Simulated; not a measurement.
# Ta2BrF3: what a guessed cell relaxes into, part 2 of 3

The task: take a trial cell of Ta2BrF3 to zero force and stress.

DFT PBE, scalar-relativistic, plane waves, PAW. The steps go on from the part before.

**4. Coarse relaxation**

The input, input.yaml:

```yaml
crystal:
  lattice:
    - [5.37755728, 0.0, 0.0]
    - [-2.68877864, 4.65710122, 0.0]
    - [0.0, 0.0, 4.33813302]
  atoms:
    - { symbol: Ta, position: [0.33333333, 0.66666667, 0.0] }
    - { symbol: Ta, position: [0.66666667, 0.33333333, 0.0] }
    - { symbol: Br, position: [0.0, 0.0, 0.0] }
    - { symbol: F, position: [0.5, 0.0, 0.5] }
    - { symbol: F, position: [0.0, 0.5, 0.5] }
    - { symbol: F, position: [0.5, 0.5, 0.5] }
basis:
  ecutwfc: 420
kpoints:
  mp_grid: { grid: [6, 6, 4] }
hamiltonian:
  xc: pbe
scf:
  occupations: { method: gaussian, width: 0.1 }
  lower_state_search: "off"
output:
  forces: true
  stress: true
  eigenvalues: true
relax:
  adjacent_minimum: "off"
  f_tol: 0.04
  max_steps: 70
  cell: { stress_tol: 0.4 }
```

On the command line:

```bash
dft run input.yaml --threads 1 --pin off --max-ram 2048MiB --backend cpu --events-out ev --progress --plain --runs-dir out
```

The program printed:

```text
Warning: RAYON_NUM_THREADS=1 ignored (pool sized by the plan → 1); use --threads N
Engine: dft, x86_64-unknown-linux-gnu
Pseudopotentials: kind: paw
Pseudopotential: Ta, paw, valence charge 13, recommended cutoff 420 eV (normal), Ta.paw
Pseudopotential: Br, paw, valence charge 7, recommended cutoff 420 eV (normal), Br.paw
Pseudopotential: F, paw, valence charge 7, recommended cutoff 420 eV (normal), F.paw
Functional definition: PBE
  parameter kappa = 0.804
  parameter beta = 0.06672455060314922
  exchange = pbe_x(kappa = kappa, mu = beta*pi^2/3)
  correlation = pbe_c(beta = beta)
Crystal: 6 atoms, lattice volume = 108.643 Å³
Basis set: ecut = 420 eV, 2133 PW (Γ), exchange–correlation on 72×72×60 points (8 copies of the dense FFT grid, shifted against one another)
Bands: 33, of which v1, the nominal top of the filled ones, is band 27 counted from 1 (26 counted from 0)
Symmetry: 24 space group operations
Space group: P6/mmm (ITA 191), of the structure as read, at distance tolerance 4.8e-5 Å
k-points: 21 of 144
Non-local potential: Ta, projectors of the file, l = 0: 3, l = 1: 2, l = 2: 2, l = 3: 1
Non-local potential: Br, projectors of the file, l = 0: 2, l = 1: 2, l = 2: 2
Non-local potential: F, projectors of the file, l = 0: 2, l = 1: 2, l = 2: 1
PAW form: soft (Blöchl's): semilocal exchange-correlation on the pseudo side does not see the compensation charge
PAW one-centre angular grid: Ta, 590 points (default); XC on 64 Gauss nodes
PAW one-centre angular grid: Br, 110 points (default); XC on 64 Gauss nodes
PAW one-centre angular grid: F, 110 points (default); XC on 64 Gauss nodes
Initial density: superposition of atomic densities (neutral atoms: chi_scale 0, normalization atom), corrected by the library's trained network
Initial wavefunctions: pseudopotential atomic-orbital guess
Functional: x = pbe(κ = 0.804, μ = 0.2195149727645171), c = pbe(β = 0.06672455060314922)
SCF iter   1: F=—  HF=-25069.208339 eV  |F-HF|=—  |Δ(HF+E_count)|=         —  Δρ=7.15e-3  dr2=5.84e-2  ethr=1.77e-3  ⟨swp⟩=5.9  Hψ=2865  notcnv=0
preconditioner: auto → LDOS  [metal: Δε(μ)=0.065 eV  Ē_g=6.065 eV  σ=0.100 eV  W_gap=0.34  n_scr=26 (ndim 8)  ℏωp=20.2 eV  f_vac=0.043  D(μ)=2.98/eV (n_scr^D=20)  β→1.0]
SCF iter   2: F=—  HF=-25069.200870 eV  |F-HF|=—  |Δ(HF+E_count)|=   7.47e-3  Δρ=3.88e-3  dr2=1.63e-2  ethr=1.08e-4  ⟨swp⟩=2.0  Hψ=1230  notcnv=0  defer=2
SCF iter   3: F=—  HF=-25069.197322 eV  |F-HF|=—  |Δ(HF+E_count)|=   3.55e-3  Δρ=1.19e-3  dr2=1.30e-3  ethr=3.02e-5  ⟨swp⟩=2.0  Hψ=994  notcnv=0  defer=2
SCF iter   4: F=—  HF=-25069.197075 eV  |F-HF|=—  |Δ(HF+E_count)|=   2.47e-4  Δρ=3.08e-4  dr2=8.09e-5  ethr=2.40e-6  ⟨swp⟩=2.4  Hψ=1085  notcnv=0  defer=2
SCF iter   5: F=—  HF=-25069.197100 eV  |F-HF|=—  |Δ(HF+E_count)|=   2.49e-5  Δρ=6.12e-5  dr2=2.29e-6  ethr=1.50e-7  ⟨swp⟩=2.7  Hψ=1003  notcnv=0  defer=2
SCF iter   6: F=—  HF=-25069.197101 eV  |F-HF|=—  |Δ(HF+E_count)|=   1.62e-6  Δρ=1.84e-5  dr2=2.08e-7  ethr=4.24e-9  ⟨swp⟩=2.5  Hψ=1025  notcnv=0  defer=2
SCF iter   7: F=-25069.197102 eV  HF=-25069.197102 eV  |F-HF|=4.71e-9  |Δ(HF+E_count)|=   2.31e-7  Δρ=2.26e-6  dr2=3.86e-9  ethr=1.85e-10  ⟨swp⟩=8.4  Hψ=2896  notcnv=0
SCF 1 converged in 7 iterations: F = -25069.197102 eV  dr2 = 3.86e-9
relax step   1: F+E_penalty+E_count = -25069.19710154 eV  Δ(F+E_penalty+E_count) = +0.000e0 eV  max|allowed force component| = 1.311e-17 eV/Å  Δτ_max = 0.0000 Å  P = -19.389 GPa  Ω = 108.643 Å³  (7 SCF iters, dr2 threshold 1.00e-7 eV, accepted)
Crystal: 6 atoms, lattice volume = 97.495 Å³
Basis set: ecut = 420 eV, 1915 PW (Γ), exchange–correlation on 72×72×60 points (8 copies of the dense FFT grid, shifted against one another)
Initial density: handed on by an earlier stage of this run
Initial wavefunctions: those handed on with the density
iter 1 solved again at ethr=1.39e-3 eV; its pass at ethr=3.10e-3 eV (dr2=7.49e-1 eV) is discarded
SCF iter   1: F=—  HF=-25070.723193 eV  |F-HF|=—  |Δ(HF+E_count)|=         —  Δρ=2.12e-2  dr2=7.47e-1  ethr=1.39e-3  ⟨swp⟩=1.0  Hψ=3488  notcnv=0
preconditioner: auto → LDOS  [metal: Δε(μ)=0.041 eV  Ē_g=6.412 eV  σ=0.100 eV  W_gap=0.23  n_scr=26 (ndim 8)  ℏωp=21.3 eV  f_vac=0.022  D(μ)=2.72/eV (n_scr^D=20)  β→1.0]
SCF iter   2: F=—  HF=-25070.508853 eV  |F-HF|=—  |Δ(HF+E_count)|=   2.14e-1  Δρ=1.08e-2  dr2=5.84e-2  ethr=1.38e-3  ⟨swp⟩=2.9  Hψ=1315  notcnv=0  defer=3
SCF iter   3: F=—  HF=-25070.507170 eV  |F-HF|=—  |Δ(HF+E_count)|=   1.68e-3  Δρ=6.69e-3  dr2=2.43e-2  ethr=1.08e-4  ⟨swp⟩=2.3  Hψ=1390  notcnv=0  defer=19
SCF iter   4: F=—  HF=-25070.502968 eV  |F-HF|=—  |Δ(HF+E_count)|=   4.20e-3  Δρ=1.68e-3  dr2=2.11e-3  ethr=4.51e-5  ⟨swp⟩=2.0  Hψ=897  notcnv=0  defer=19
SCF iter   5: F=—  HF=-25070.502542 eV  |F-HF|=—  |Δ(HF+E_count)|=   4.25e-4  Δρ=5.41e-4  dr2=2.30e-4  ethr=3.90e-6  ⟨swp⟩=2.0  Hψ=959  notcnv=0  defer=19
SCF iter   6: F=—  HF=-25070.502439 eV  |F-HF|=—  |Δ(HF+E_count)|=   1.03e-4  Δρ=9.20e-5  dr2=6.38e-6  ethr=4.25e-7  ⟨swp⟩=2.0  Hψ=968  notcnv=0  defer=19
SCF iter   7: F=-25070.502439 eV  HF=-25070.502439 eV  |F-HF|=1.16e-8  |Δ(HF+E_count)|=   2.63e-7  Δρ=9.35e-6  dr2=5.46e-8  ethr=1.11e-9  ⟨swp⟩=8.0  Hψ=3543  notcnv=0
SCF 2 converged in 7 iterations: F = -25070.502439 eV  dr2 = 5.46e-8
relax step   2: F+E_penalty+E_count = -25070.50243918 eV  Δ(F+E_penalty+E_count) = -1.305e0 eV  max|allowed force component| = 1.850e-17 eV/Å  Δτ_max = 0.0000 Å  P = -14.153 GPa  Ω = 97.495 Å³  energy of the carried Pulay correction = +2.615e-2 eV  (7 SCF iters, dr2 threshold 6.00e-7 eV, accepted)
Crystal: 6 atoms, lattice volume = 88.162 Å³
Basis set: ecut = 420 eV, 1771 PW (Γ), exchange–correlation on 72×72×60 points (8 copies of the dense FFT grid, shifted against one another)
iter 1 solved again at ethr=1.07e-3 eV; its pass at ethr=3.10e-3 eV (dr2=5.76e-1 eV) is discarded
SCF iter   1: F=—  HF=-25071.396747 eV  |F-HF|=—  |Δ(HF+E_count)|=         —  Δρ=1.93e-2  dr2=5.75e-1  ethr=1.07e-3  ⟨swp⟩=1.4  Hψ=3700  notcnv=0
preconditioner: auto → Kerker (q_TF=auto, 2.514 Å⁻¹)  [metal: Δε(μ)=0.038 eV  Ē_g=7.309 eV  σ=0.100 eV  W_gap=0.21  n_scr=26 (ndim 8)  ℏωp=22.4 eV  f_vac=0.007  D(μ)=3.01/eV (n_scr^D=26)]
SCF iter   2: F=—  HF=-25071.293726 eV  |F-HF|=—  |Δ(HF+E_count)|=   1.03e-1  Δρ=9.77e-3  dr2=2.17e-1  ethr=1.06e-3  ⟨swp⟩=2.0  Hψ=947  notcnv=0
SCF iter   3: F=—  HF=-25071.221709 eV  |F-HF|=—  |Δ(HF+E_count)|=   7.20e-2  Δρ=4.21e-3  dr2=3.95e-2  ethr=4.01e-4  ⟨swp⟩=2.0  Hψ=1070  notcnv=0  defer=21
SCF iter   4: F=—  HF=-25071.208570 eV  |F-HF|=—  |Δ(HF+E_count)|=   1.31e-2  Δρ=1.32e-3  dr2=2.36e-3  ethr=7.31e-5  ⟨swp⟩=2.3  Hψ=1004  notcnv=0  defer=21
SCF iter   5: F=—  HF=-25071.208495 eV  |F-HF|=—  |Δ(HF+E_count)|=   7.53e-5  Δρ=3.37e-4  dr2=1.30e-4  ethr=4.36e-6  ⟨swp⟩=2.0  Hψ=1129  notcnv=0  defer=19
SCF iter   6: F=—  HF=-25071.208601 eV  |F-HF|=—  |Δ(HF+E_count)|=   1.06e-4  Δρ=8.63e-5  dr2=1.18e-5  ethr=2.41e-7  ⟨swp⟩=2.0  Hψ=1000  notcnv=0  defer=19
SCF iter   7: F=—  HF=-25071.208611 eV  |F-HF|=—  |Δ(HF+E_count)|=   9.80e-6  Δρ=3.12e-5  dr2=1.72e-6  ethr=2.19e-8  ⟨swp⟩=2.0  Hψ=975  notcnv=0  defer=19
SCF iter   8: F=-25071.208611 eV  HF=-25071.208611 eV  |F-HF|=7.42e-8  |Δ(HF+E_count)|=   2.35e-7  Δρ=1.09e-5  dr2=1.35e-7  ethr=1.11e-9  ⟨swp⟩=9.8  Hψ=3167  notcnv=0
SCF 3 converged in 8 iterations: F = -25071.208611 eV  dr2 = 1.35e-7
relax step   3: F+E_penalty+E_count = -25071.20861106 eV  Δ(F+E_penalty+E_count) = -7.062e-1 eV  max|allowed force component| = 1.850e-17 eV/Å  Δτ_max = 0.0000 Å  P = -5.873 GPa  Ω = 88.162 Å³  energy of the carried Pulay correction = +5.020e-2 eV  (8 SCF iters, dr2 threshold 6.00e-7 eV, accepted)
[... 13 lines left out ...]
relax step   4: F+E_penalty+E_count = -25071.30524984 eV  Δ(F+E_penalty+E_count) = -9.664e-2 eV  max|allowed force component| = 1.850e-17 eV/Å  Δτ_max = 0.0000 Å  P = +2.290 GPa  Ω = 82.493 Å³  energy of the carried Pulay correction = +6.600e-2 eV  (8 SCF iters, dr2 threshold 6.00e-7 eV, accepted)
[... 10 lines left out ...]
relax step   5: F+E_penalty+E_count = -25071.31207218 eV  Δ(F+E_penalty+E_count) = -6.822e-3 eV  max|allowed force component| = 9.252e-18 eV/Å  Δτ_max = 0.0000 Å  P = +0.040 GPa  Ω = 83.857 Å³  energy of the carried Pulay correction = +6.211e-2 eV  (6 SCF iters, dr2 threshold 6.00e-7 eV, accepted)
[... 11 lines left out ...]
relax step   6: F+E_penalty+E_count = -25071.29650147 eV  Δ(F+E_penalty+E_count) = +1.557e-2 eV  max|allowed force component| = 1.388e-17 eV/Å  Δτ_max = 0.0000 Å  P = -0.407 GPa  Ω = 83.857 Å³  stress off target by 4.45e-1 GPa  SCF on the basis re-selected at this cell (its energy is not comparable with the rows above)  (6 SCF iters)
[... 12 lines left out ...]
relax step   7: F+E_penalty+E_count = -25071.29752443 eV  Δ(F+E_penalty+E_count) = -1.023e-3 eV  max|allowed force component| = 1.850e-17 eV/Å  Δτ_max = 0.0000 Å  P = +0.002 GPa  Ω = 83.611 Å³  energy of the carried Pulay correction = +7.053e-4 eV  (6 SCF iters, dr2 threshold 4.95e-7 eV, accepted)
iter 1 solved again at ethr=2.73e-8 eV; its pass at ethr=3.10e-3 eV (dr2=1.47e-5 eV) is discarded
SCF iter   1: F=—  HF=-25071.296819 eV  |F-HF|=—  |Δ(HF+E_count)|=         —  Δρ=2.40e-5  dr2=7.56e-8  ethr=2.73e-8  ⟨swp⟩=5.0  Hψ=5595  notcnv=0
preconditioner: auto → Kerker (q_TF=auto, 2.537 Å⁻¹)  [metal: Δε(μ)=0.050 eV  Ē_g=8.205 eV  σ=0.100 eV  W_gap=0.26  n_scr=26 (ndim 8)  ℏωp=23.0 eV  f_vac=0.005  D(μ)=2.55/eV (n_scr^D=20)]
SCF iter   2: F=—  HF=-25071.296872 eV  |F-HF|=—  |Δ(HF+E_count)|=   5.24e-5  Δρ=1.12e-5  dr2=2.20e-8  ethr=1.40e-10  ⟨swp⟩=2.5  Hψ=1174  notcnv=0
SCF iter   3: F=—  HF=-25071.296872 eV  |F-HF|=—  |Δ(HF+E_count)|=   2.18e-8  Δρ=2.81e-6  dr2=4.54e-9  ethr=4.07e-11  ⟨swp⟩=2.1  Hψ=932  notcnv=0
iter 4 did not close the SCF: its close was put off for the readings that it lacked (scf_convergence_deferred on its scf_iter line)
SCF iter   4: F=-25071.296872 eV  HF=-25071.296872 eV  |F-HF|=1.09e-10  |Δ(HF+E_count)|=   1.67e-9  Δρ=6.93e-7  dr2=1.07e-9  ethr=8.40e-12  ⟨swp⟩=2.1  Hψ=946  notcnv=0
iter 5 did not close the SCF: its close was put off for the readings that it lacked (scf_convergence_deferred on its scf_iter line)
SCF iter   5: F=-25071.296872 eV  HF=-25071.296872 eV  |F-HF|=7.28e-12  |Δ(HF+E_count)|=  1.46e-10  Δρ=1.51e-7  dr2=2.88e-11  ethr=1.99e-12  ⟨swp⟩=2.0  Hψ=1016  notcnv=0
SCF iter   6: F=-25071.296872 eV  HF=-25071.296872 eV  |F-HF|=3.64e-12  |Δ(HF+E_count)|=  3.64e-12  Δρ=4.54e-8  dr2=4.14e-12  ethr=1.00e-12  ⟨swp⟩=3.0  Hψ=1891  notcnv=0
SCF 8 converged in 6 iterations: F = -25071.296872 eV  dr2 = 4.14e-12
relax step   8: F+E_penalty+E_count = -25071.29687194 eV  Δ(F+E_penalty+E_count) = +6.525e-4 eV  max|allowed force component| = 1.311e-17 eV/Å  Δτ_max = 0.0000 Å  P = -0.012 GPa  Ω = 83.611 Å³  stress off target by 1.77e-2 GPa  SCF on the basis re-selected at this cell (its energy is not comparable with the rows above)  (6 SCF iters)
basis re-selected at this cell: Δ(F+E_penalty+E_count) = +6.525e-4 eV, ΔP = -0.014 GPa vs the last step (what re-selecting the basis moved, of the pressure what is left beyond the Pulay correction that the steps carried, after the strain that the cell walked since its last selection, with what the two solves' SCF thresholds leave and, on support functions, any second-order correction that the steps lacked; it is no measure of the basis error at this ecutwfc). This SCF's stress stands 1.77e-2 GPa from its target on what of the cell is left free (relax.cell.stress_tol is 4.00e-1 GPa) and its largest allowed force component is 1.31e-17 eV/Å (relax.f_tol is 4.00e-2 eV/Å): within both
SCF converged after 6 iterations
Free energy (F): -25071.296872 eV
Harris-Foulkes:  -25071.296872 eV  (|F-HF|=3.64e-12)
Internal energy: -25071.284123 eV  (E = F + TS)
E sigma→0 (E₀):  -25071.290497 eV
Entropy (-TS):   -0.012749 eV (-2.125 meV/atom)
Fermi energy:    13.565800 eV
--- Per-component energies (eV) ---
  E_band       = -350.374205
  E_kinetic    = 1486.008731
  E_local      = -3270.150254  (includes V_loc(G=0)·N_el)
  E_nonlocal   = 318.125866
  E_hartree    = 1182.803306
  E_xc         = -939.109936
  E_vxc        = -816.537951  (∫ρ·V_xc dr)
  E_paw        = -19639.906160  (= ΣΔE_a)
  E_vpaw       = -433.433765  (= ΣTr[D̂ρ^β])
  E_aug_tail   = 0.006582  (compensation charges beyond the density's cutoff)
  E_ewald      = -4209.062258
  E_smearing   = -0.012749  (= −TS)
  E_closure    = -0.000000  (closes the sum)
  Σ components = -25071.296872   (vs F -25071.296872, Δ=0.00e0)
--- Forces (eV/Å), atoms counted from 1 ---
  atom   1  Ta    -0.00000000     0.00000000    -0.00000000
  atom   2  Ta     0.00000000    -0.00000000     0.00000000
  atom   3  Br     0.00000000    -0.00000000     0.00000000
  atom   4  F      0.00000000     0.00000000     0.00000000
  atom   5  F     -0.00000000     0.00000000     0.00000000
  atom   6  F     -0.00000000     0.00000000     0.00000000
  max |Σ_I F_I| component: 4.63e-18 eV/Å
--- Stress (GPa, compression-positive) ---
       -0.017700       0.000000      -0.000000
        0.000000      -0.017700       0.000000
       -0.000000       0.000000      -0.000834
  P = ⅓ Tr σ = -0.0121 GPa (-0.121 kbar)
--- Band table (eV; the first three rows and the last of 21) ---
  k-point 0: bands = ["-55.9086", "-55.8492", "-22.8306", "-22.7088", "-22.4034", "-22.4034", "-21.9353", "-21.9353", "-13.1617", "-12.2156", "-12.2156", "-3.5320", "2.9639", "4.7943", "4.7943", "4.8725", "4.8725", "5.0981", "7.0673", "7.0673", "7.5717", "8.4304", "8.4304", "10.1277", "10.6825", "13.0926", "13.0926", "13.8651", "14.2302", "14.2302", "15.5815", "15.5815", "16.4270"]
  k-point 1: bands = ["-55.9081", "-55.8487", "-22.8915", "-22.7350", "-22.3906", "-22.3906", "-21.9326", "-21.9326", "-12.9842", "-12.2776", "-12.2776", "-3.5060", "3.4497", "4.5105", "4.9893", "4.9893", "5.0570", "5.0570", "6.9670", "6.9670", "7.5838", "8.0091", "8.0091", "9.1379", "11.1664", "13.2290", "13.2290", "14.7410", "14.7410", "14.9743", "14.9743", "15.4049", "15.6460"]
  k-point 2: bands = ["-55.9075", "-55.8482", "-22.9510", "-22.7611", "-22.3777", "-22.3777", "-21.9299", "-21.9299", "-12.8040", "-12.3390", "-12.3390", "-3.4854", "4.0045", "4.0343", "5.0902", "5.0902", "5.3380", "5.3380", "7.2094", "7.2094", "7.3059", "7.3059", "7.5964", "8.3843", "11.5530", "13.3816", "13.3816", "14.0464", "14.0464", "14.7032", "15.7197", "15.7197", "16.6695"]
  k-point 20: bands = ["-55.8780", "-55.8780", "-22.8563", "-22.8563", "-22.4363", "-22.1568", "-22.1568", "-21.8712", "-12.5789", "-12.5789", "-12.3470", "-3.2890", "4.2015", "4.2015", "5.0163", "5.0163", "5.2264", "5.3304", "6.4517", "6.8231", "6.8231", "7.9808", "7.9808", "9.2975", "11.9975", "11.9975", "12.2479", "13.8608", "14.2070", "14.2070", "15.8411", "15.8411", "16.0075"]
--- Relaxed structure (6 steps of the walk, 6 accepted, 2 SCFs on fresh bases) ---
  F+E_penalty+E_count = -25071.29687194 eV   max|allowed force component| = 1.311e-17 eV/Å   (the final SCF, on the basis selected at the relaxed cell)
  cell:  # Å, volume = 83.6108 Å³
    - [5.034980385038001, 0.0, 0.0]
    - [-2.5174901925190003, 4.360420920999263, 0.0]
    - [0.0, 0.0, 3.808344195534482]
  atoms:
    - { symbol: Ta, position: [0.33333333333333337, 0.6666666666666667, 0.0] }
    - { symbol: Ta, position: [0.6666666666666667, 0.33333333333333337, 0.0] }
    - { symbol: Br, position: [8.900329446028444e-36, 1.127202589069802e-35, 0.0] }
    - { symbol: F, position: [0.5, -5.5283184304697316e-36, 0.5000000000000001] }
    - { symbol: F, position: [5.551115123125783e-17, 0.5000000000000001, 0.5000000000000001] }
    - { symbol: F, position: [0.5, 0.5000000000000001, 0.5000000000000001] }
```

It took 18 s on 1 thread of Intel Xeon 6975P-C (Granite Rapids), shared host; peak memory 0.42 GiB.

Step by step:

```csv
step,energy from step 1 (eV/cell),largest force component (eV/Å),pressure (GPa),volume (Å³)
1,0.0000,0.0000,-19.39,108.64
2,-1.3053,0.0000,-14.15,97.49
3,-2.0115,0.0000,-5.87,88.16
4,-2.1081,0.0000,2.29,82.49
5,-2.1150,0.0000,0.04,83.86
6,-2.0994,0.0000,-0.41,83.86
7,-2.1004,0.0000,0.00,83.61
8,-2.0998,0.0000,-0.01,83.61
```

Step 1 is the start. Steps 6, 8 each repeat the geometry before them on a plane-wave basis chosen anew, so the energy can jump there without any move.

|  | before | after | change |
| --- | --- | --- | --- |
| a (Å) | 5.378 | 5.035 | -6.4 % |
| b (Å) | 5.378 | 5.035 | -6.4 % |
| c (Å) | 4.338 | 3.808 | -12.2 % |
| volume (Å³/atom) | 18.11 | 13.94 | -23.0 % |
| shortest distance (Å) | 2.667 | 2.396 | -10.2 % |
| space group (0.01 Å) | P6/mmm | P6/mmm | same |

Forces and stress were held to the start's 24 operations: a distortion of lower symmetry was not tested.

**5. Spin check on a coarse mesh**

The input, input.yaml:

```yaml
crystal:
  lattice:
    - [5.034980385, 0.0, 0.0]
    - [-2.5174901925, 4.360420921, 0.0]
    - [0.0, 0.0, 3.8083441955]
  atoms:
    - { symbol: Ta, position: [0.3333333333, 0.6666666667, 0.0], spin: 1.0 }
    - { symbol: Ta, position: [0.6666666667, 0.3333333333, 0.0], spin: 1.0 }
    - { symbol: Br, position: [0.0, 0.0, 0.0] }
    - { symbol: F, position: [0.5, 0.0, 0.5] }
    - { symbol: F, position: [0.0, 0.5, 0.5] }
    - { symbol: F, position: [0.5, 0.5, 0.5] }
basis:
  ecutwfc: 420
kpoints:
  mp_grid: { grid: [6, 6, 4] }
hamiltonian:
  xc: pbe
scf:
  occupations: { method: gaussian, width: 0.1 }
  lower_state_search: "off"
output:
  forces: true
  stress: true
  eigenvalues: true
  populations: true
magnetization:
  spin_polarized: true
```

On the command line:

```bash
dft run input.yaml --threads 1 --pin off --max-ram 2048MiB --backend cpu --events-out ev --progress --plain --runs-dir out
```

The program printed, cut to the lines that bear on the results:

```text
[...]
SCF converged after 15 iterations
Magnetization: -0.0000 μB (27.0000 up, 27.0000 down)
Absolute magnetization: 0.0000 μB (∫|ρ↑−ρ↓|, with the PAW one-centre terms)
Spin contamination: 0.0000 ħ² per cell (⟨S²⟩ above its minimum at these occupations)
[...]
        0.000000       0.000000      -0.000828
  P = ⅓ Tr σ = -0.0121 GPa (-0.121 kbar)
--- Band table (eV; the first three rows and the last of 42) ---
[...]
--- Löwdin populations: 6 sites ---
  site symbol       q [e]    m [muB]
     0     Ta     12.1560    -0.0000
     1     Ta     12.1560    -0.0000
     2     Br      7.0809     0.0000
     3      F      7.4542     0.0000
     4      F      7.4542     0.0000
     5      F      7.4542     0.0000
  spilling = 0.004529 (of n_electrons = 54.000000)
```

It took 6.2 s on 1 thread of Intel Xeon 6975P-C (Granite Rapids), shared host; peak memory 0.42 GiB.

Per atom:

```
atom  Löwdin electrons
 Ta1             12.16
 Ta2             12.16
 Br3              7.08
  F4              7.45
  F5              7.45
  F6              7.45
```

The Löwdin counts miss 0.25 of the 54 electrons, which the atomic orbitals do not span, so they are no charges.

The same cell is solved with trial moments on Ta. The largest site moment that stays is 0.00 μB and the cell's total 0.00 μB. The workflow keeps spin only above 0.25 μB on a site, so the next run goes without spin.

(Continued in part 3 of 3.)
